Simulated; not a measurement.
# BFGaH₆NSi: a spread of methods and bases

Aim: run BFGaH₆NSi under a spread of inputs, and see what each costs and gives.

Program: an electronic-structure code, Gaussian basis. Level of theory: the settings change from run to run. These are calculated values, not measurements.

## Step 1: The relaxed structure

The structure was relaxed beforehand with PBE0-D4 in a triple-zeta def2 set.

SMILES `N[SiH]([GaH2])BF`, 11 atoms, charge 0, spin multiplicity 1.

Atoms are counted from 1 here; the program's logs count them from 0.

Bond lengths: N1–Si2 1.726 Å, N1–H6 1.006 Å, N1–H7 1.007 Å, Si2–Ga3 2.414 Å, Si2–B4 2.017 Å, Si2–H8 1.507 Å, Ga3–H9 1.577 Å, Ga3–H10 1.573 Å, B4–F5 1.325 Å, B4–H11 1.205 Å. Angles: Si2–N1–H6 120.7°, Si2–N1–H7 120.5°, H6–N1–H7 111.1°, N1–Si2–Ga3 110.3°, N1–Si2–B4 112.9°, N1–Si2–H8 116.1°, Ga3–Si2–B4 108.4°, Ga3–Si2–H8 104.0°, B4–Si2–H8 104.6°, Si2–Ga3–H9 120.5°, Si2–Ga3–H10 121.6°, H9–Ga3–H10 117.9°, Si2–B4–F5 122.0°, Si2–B4–H11 121.7°, F5–B4–H11 116.2°.

## Step 2: r2SCAN/def2-TZVP

Set apart from the defaults: D4 dispersion.

File in.yaml:

```yaml
crystal:
  periodic: [false, false, false]
  atoms:
    - {symbol: N, position_ang: [-0.680094, 1.663557, 0.349493]}
    - {symbol: Si, position_ang: [0.145848, 0.333562, -0.377121]}
    - {symbol: Ga, position_ang: [1.428690, -0.861857, 1.281870]}
    - {symbol: B, position_ang: [-1.102334, -0.969976, -1.276639]}
    - {symbol: F, position_ang: [-2.417975, -0.888014, -1.143977]}
    - {symbol: H, position_ang: [-0.217807, 2.245991, 1.027737]}
    - {symbol: H, position_ang: [-1.365198, 2.186904, -0.171382]}
    - {symbol: H, position_ang: [1.158604, 0.682578, -1.437587]}
    - {symbol: H, position_ang: [1.686544, -0.228664, 2.702798]}
    - {symbol: H, position_ang: [2.053961, -2.273612, 0.980646]}
    - {symbol: H, position_ang: [-0.690219, -1.890470, -1.935839]}
basis:
  gaussian: {orbitals: def2-TZVP}
hamiltonian: {xc: {name: r2SCAN}, dispersion: d4}
```

Command:

```bash
$ dft run in.yaml --threads 4 --pin off --events-out ev --progress --plain --max-ram 10444MiB
```

Output:

```text
Functional definition: r2SCAN
  name "r2SCAN"
  cite "Furness, Kaplan, Ning, Perdew & Sun, J. Phys. Chem. Lett. 11, 8208 (2020) doi:10.1021/acs.jpclett.0c02405"
  cite "Furness, Kaplan, Ning, Perdew & Sun, J. Phys. Chem. Lett. 11, 9248 (2020) doi:10.1021/acs.jpclett.0c03077"
  parent r2scan
  parameter k0 = 0.174
  parameter k1 = 0.065
  parameter a1 = 4.9479
  exchange = r2scan_x(k0 = k0, k1 = k1, a1 = a1)
  correlation = r2scan_c
1364 factors; their error is unknown
mean field evaluation 1: about -65227.1677 eV, gradient 7.4e1 eV
mean field evaluation 2: about -65165.0596 eV, gradient 1.4e2 eV
mean field evaluation 4: about -65236.4133 eV, gradient 9.6e0 eV
mean field evaluation 8: about -65236.6177 eV, gradient 1.7e-1 eV
mean field evaluation 16: about -65236.5881 eV, gradient 6.9e-4 eV
mean field -65236.58805453 eV, -2397.4003920566 hartree, gradient 5.9e-5 eV, S^2 0.000000; 0 other end points of the search recorded, 0 dependent functions left out
reference -65236.58806977 eV, -2397.4003926164 hartree; 36, 36 occupied and 178, 178 virtual orbitals, 1364 factors
Total energy: -65236.64833808 eV, -2397.4026074358 hartree
```

It took 2.4 s on 4 threads of Intel Xeon Platinum 8488C, shared host.

## Step 3: B97M-V/aug-cc-pVDZ

Options: charge +1, multiplicity 2, density fitting with def2-universal-jkfit.

in.yaml: that of step 2 with these lines changed.

```diff
@@ -15,3 +15,5 @@
 basis:
-  gaussian: {orbitals: def2-TZVP}
-hamiltonian: {xc: {name: r2SCAN}, dispersion: d4}
+  gaussian: {orbitals: aug-cc-pVDZ, fitting: {mean_field: def2-universal-jkfit}}
+total_charge: 1
+magnetization: {spin_polarized: true, initial_magnetization: 1}
+hamiltonian: {xc: {name: B97M-V}}
```

Launched as before.

Output (excerpt; [...] marks lines left out):

```text
Functional definition: B97M-V
  name "B97M-V"
  cite "Mardirossian & Head-Gordon, J. Chem. Phys. 142, 074111 (2015) doi:10.1063/1.4907719"
  cite "Becke, J. Chem. Phys. 107, 8554 (1997) doi:10.1063/1.475007"
  cite "Vydrov & Van Voorhis, J. Chem. Phys. 133, 244103 (2010) doi:10.1063/1.3521275"
  # Of w^i u^j: cxij and so on, Table III.
[...]
  gx(w, u) = cx00 + cx01*u + cx02*u^2 + (cx10 + cx11*u)*w
  gss(w, u) = css00 + css02*u^2 + css10*w + (css32*w^3 + css42*w^4)*u^2
  gos(w, u) = cos00 + cos01*u + cos03*u^3 + cos10*w + cos32*w^3*u^2
[...]
      + integral(e_c_pw_mod_opposite_spin*gos(b97_w_opposite, b97_u_opposite)) + vv10(b, c)
731 factors; integrals over basis functions are off by at most 3.8e-1 eV
[...]
mean field -65215.32097389 eV, -2396.6188412581 hartree, gradient 1.1e-5 eV, S^2 0.753324; 5 other end points of the search recorded, 0 dependent functions left out
reference -65215.32108631 eV, -2396.6188453897 hartree; 36, 35 occupied and 150, 151 virtual orbitals, 731 factors
Total energy: -65215.32108631 eV, -2396.6188453897 hartree
```

It took 28 s on 4 threads of Intel Xeon Platinum 8488C, shared host; peak memory 0.68 GiB.

⟨S²⟩ 0.753.

## Step 4: wPBEh/6-31G

Set apart from the defaults: charge +1, multiplicity 2, atoms shaken by 0.08 Å, the search for lower states set to full.

File in.yaml:

```yaml
crystal:
  periodic: [false, false, false]
  atoms:
    - {symbol: N, position_ang: [-0.594816, 1.598665, 0.297077]}
    - {symbol: Si, position_ang: [0.159090, 0.495255, -0.347325]}
    - {symbol: Ga, position_ang: [1.370012, -0.828125, 1.267403]}
    - {symbol: B, position_ang: [-1.009196, -0.906578, -1.336823]}
    - {symbol: F, position_ang: [-2.463207, -0.853563, -1.135648]}
    - {symbol: H, position_ang: [-0.272662, 2.324025, 0.984044]}
    - {symbol: H, position_ang: [-1.519238, 2.135006, -0.179691]}
    - {symbol: H, position_ang: [1.179382, 0.679004, -1.401561]}
    - {symbol: H, position_ang: [1.719659, -0.285954, 2.711315]}
    - {symbol: H, position_ang: [1.949168, -2.312430, 0.945275]}
    - {symbol: H, position_ang: [-0.678333, -1.848503, -1.951980]}
basis:
  gaussian: {orbitals: 6-31G}
total_charge: 1
magnetization: {spin_polarized: true, initial_magnetization: 1}
hamiltonian: {xc: {name: wPBEh}}
scf: {lower_state_search: full}
```

The command is unchanged.

Output (excerpt; [...] marks lines left out):

```text
Functional definition: wPBEh
  name "wPBEh"
  cite "Heyd, Scuseria & Ernzerhof, J. Chem. Phys. 118, 8207 (2003) doi:10.1063/1.1564060"
  cite "Krukau, Vydrov, Izmaylov & Scuseria, J. Chem. Phys. 125, 224106 (2006) doi:10.1063/1.2404663"
  cite "Heyd & Scuseria, J. Chem. Phys. 120, 7274 (2004) doi:10.1063/1.1668634"
  cite "Ernzerhof & Perdew, J. Chem. Phys. 109, 3313 (1998) doi:10.1063/1.476928"
  cite "Perdew, Burke & Ernzerhof, Phys. Rev. Lett. 77, 3865 (1996) doi:10.1103/PhysRevLett.77.3865"
  parent pbe
[...]
917 factors; integrals over basis functions are off by at most 5.5e-4 eV
135 factors; integrals over basis functions are off by at most 3.3e-7 eV
[...]
mean field -65199.62451813 eV, -2396.0420071486 hartree, gradient 9.8e-6 eV, S^2 0.755023; 3 other end points of the search recorded, 0 dependent functions left out
reference -65199.62457102 eV, -2396.0420090923 hartree; 36, 35 occupied and 45, 46 virtual orbitals, 917 factors
Total energy: -65199.62457102 eV, -2396.0420090923 hartree
```

Wall time 4.1 s (4 threads of Intel Xeon Platinum 8488C, shared host).

⟨S²⟩ 0.755.

## Step 5: CAM-B3LYP/aug-cc-pVDZ

This run has finite nuclei.

File in.yaml:

```yaml
crystal:
  periodic: [false, false, false]
  atoms:
    - {symbol: N, position_ang: [-0.680094, 1.663557, 0.349493]}
    - {symbol: Si, position_ang: [0.145848, 0.333562, -0.377121]}
    - {symbol: Ga, position_ang: [1.428690, -0.861857, 1.281870]}
    - {symbol: B, position_ang: [-1.102334, -0.969976, -1.276639]}
    - {symbol: F, position_ang: [-2.417975, -0.888014, -1.143977]}
    - {symbol: H, position_ang: [-0.217807, 2.245991, 1.027737]}
    - {symbol: H, position_ang: [-1.365198, 2.186904, -0.171382]}
    - {symbol: H, position_ang: [1.158604, 0.682578, -1.437587]}
    - {symbol: H, position_ang: [1.686544, -0.228664, 2.702798]}
    - {symbol: H, position_ang: [2.053961, -2.273612, 0.980646]}
    - {symbol: H, position_ang: [-0.690219, -1.890470, -1.935839]}
basis:
  gaussian: {orbitals: aug-cc-pVDZ, nuclear_model: gaussian}
hamiltonian: {xc: {name: CAM-B3LYP}}
output: {forces: true}
```

The command is unchanged.

Output (excerpt; [...] marks lines left out):

```text
Functional definition: CAM-B3LYP
  name "CAM-B3LYP"
  cite "Yanai, Tew & Handy, Chem. Phys. Lett. 393, 51 (2004) doi:10.1016/j.cplett.2004.06.011"
  cite "Iikura, Tsuneda, Yanai & Hirao, J. Chem. Phys. 115, 3540 (2001) doi:10.1063/1.1383587"
  cite "Becke, Phys. Rev. A 38, 3098 (1988) doi:10.1103/PhysRevA.38.3098"
  cite "Lee, Yang & Parr, Phys. Rev. B 37, 785 (1988) doi:10.1103/PhysRevB.37.785"
  cite "Vosko, Wilk & Nusair, Can. J. Phys. 58, 1200 (1980) doi:10.1139/p80-159"
[...]
  # Exact exchange under (alpha + beta erf(omega r))/r, Becke's under what is left of 1/r.
[...]
1857 factors; integrals over basis functions are off by at most 5.3e-4 eV
780 factors; integrals over basis functions are off by at most 7.6e-6 eV
[...]
Atom 1 at     0.145848     0.333562    -0.377121 Å, force     0.342324    -0.680642    -0.246002 eV/Å
Atom 2 at     1.428690    -0.861857     1.281870 Å, force     0.035623    -0.010917     0.072428 eV/Å
Atom 3 at    -1.102334    -0.969976    -1.276639 Å, force     0.742402     0.004089    -0.052451 eV/Å
Atom 4 at    -2.417975    -0.888014    -1.143977 Å, force    -0.754664     0.052456     0.070714 eV/Å
Atom 5 at    -0.217807     2.245991     1.027737 Å, force     0.058353     0.121414     0.133366 eV/Å
Atom 6 at    -1.365198     2.186904    -0.171382 Å, force    -0.135547     0.116696    -0.070219 eV/Å
Atom 7 at     1.158604     0.682578    -1.437587 Å, force     0.027316     0.058238    -0.051607 eV/Å
Atom 8 at     1.686544    -0.228664     2.702798 Å, force    -0.000645    -0.037033    -0.058252 eV/Å
Atom 9 at     2.053961    -2.273612     0.980646 Å, force    -0.019082     0.054073     0.016084 eV/Å
Atom 10 at    -0.690219    -1.890470    -1.935839 Å, force    -0.007939    -0.062104    -0.046521 eV/Å
Dipole moment:     0.094366     0.275952    -0.006231 e Å
```

It took 5.5 s on 4 threads of Intel Xeon Platinum 8488C, shared host; peak memory 0.88 GiB.

Largest force 0.801 eV/Å, dipole 1.40 D.

## Step 6: r2SCAN0/def2-mTZVPP

Set apart from the defaults: coordinates scaled by 0.92.

File in.yaml:

```yaml
crystal:
  periodic: [false, false, false]
  atoms:
    - {symbol: N, position_ang: [-0.625687, 1.530473, 0.321533]}
    - {symbol: Si, position_ang: [0.134180, 0.306877, -0.346951]}
    - {symbol: Ga, position_ang: [1.314395, -0.792908, 1.179321]}
    - {symbol: B, position_ang: [-1.014148, -0.892378, -1.174507]}
    - {symbol: F, position_ang: [-2.224537, -0.816972, -1.052459]}
    - {symbol: H, position_ang: [-0.200382, 2.066312, 0.945518]}
    - {symbol: H, position_ang: [-1.255982, 2.011951, -0.157672]}
    - {symbol: H, position_ang: [1.065916, 0.627972, -1.322580]}
    - {symbol: H, position_ang: [1.551620, -0.210370, 2.486575]}
    - {symbol: H, position_ang: [1.889644, -2.091723, 0.902195]}
    - {symbol: H, position_ang: [-0.635001, -1.739232, -1.780972]}
basis:
  gaussian: {orbitals: def2-mTZVPP}
hamiltonian: {xc: {name: r2SCAN0}}
output: {forces: true}
```

The command is unchanged.

Output (excerpt; [...] marks lines left out):

```text
Functional definition: r2SCAN0
  name "r2SCAN0"
  cite "Bursch, Neugebauer, Ehlert & Grimme, J. Chem. Phys. 156, 134105 (2022) doi:10.1063/5.0086040"
  cite "Furness, Kaplan, Ning, Perdew & Sun, J. Phys. Chem. Lett. 11, 8208 (2020) doi:10.1021/acs.jpclett.0c02405"
  cite "Furness, Kaplan, Ning, Perdew & Sun, J. Phys. Chem. Lett. 11, 9248 (2020) doi:10.1021/acs.jpclett.0c03077"
  parent r2scan
[...]
1465 factors; integrals over basis functions are off by at most 1.0e-3 eV
[...]
mean field -65232.94005245 eV, -2397.2663304527 hartree, gradient 2.5e-5 eV, S^2 0.000000; 0 other end points of the search recorded, 0 dependent functions left out
[...]
reference -65232.94006498 eV, -2397.2663309130 hartree; 36, 36 occupied and 124, 124 virtual orbitals, 1465 factors
Total energy: -65232.94006498 eV, -2397.2663309130 hartree
[...]
Atom 1 at     0.134180     0.306877    -0.346951 Å, force     1.642304    -1.788482    -0.689119 eV/Å
Atom 2 at     1.314395    -0.792908     1.179321 Å, force     0.090095    -0.174660    -0.036164 eV/Å
Atom 3 at    -1.014148    -0.892378    -1.174507 Å, force     3.702387    -0.403714    -0.523023 eV/Å
Atom 4 at    -2.224537    -0.816972    -1.052459 Å, force    -6.838818     0.414465     0.674153 eV/Å
Atom 5 at    -0.200382     2.066312     0.945518 Å, force     1.953678     2.758553     3.301565 eV/Å
Atom 6 at    -1.255982     2.011951    -0.157672 Å, force    -3.311921     2.483810    -2.260781 eV/Å
Atom 7 at     1.065916     0.627972    -1.322580 Å, force     1.812311     0.526076    -1.824935 eV/Å
Atom 8 at     1.551620    -0.210370     2.486575 Å, force     0.355505     0.840686     1.955504 eV/Å
Atom 9 at     1.889644    -2.091723     0.902195 Å, force     0.904588    -1.962460    -0.353023 eV/Å
Atom 10 at    -0.635001    -1.739232    -1.780972 Å, force     1.094068    -2.184996    -1.592479 eV/Å
Dipole moment:    -0.013898     0.344835     0.023895 e Å
```

It took 3.4 s on 4 threads of Intel Xeon Platinum 8488C, shared host.

Largest force 6.884 eV/Å, dipole 1.66 D.

[end of part 1 of 2]
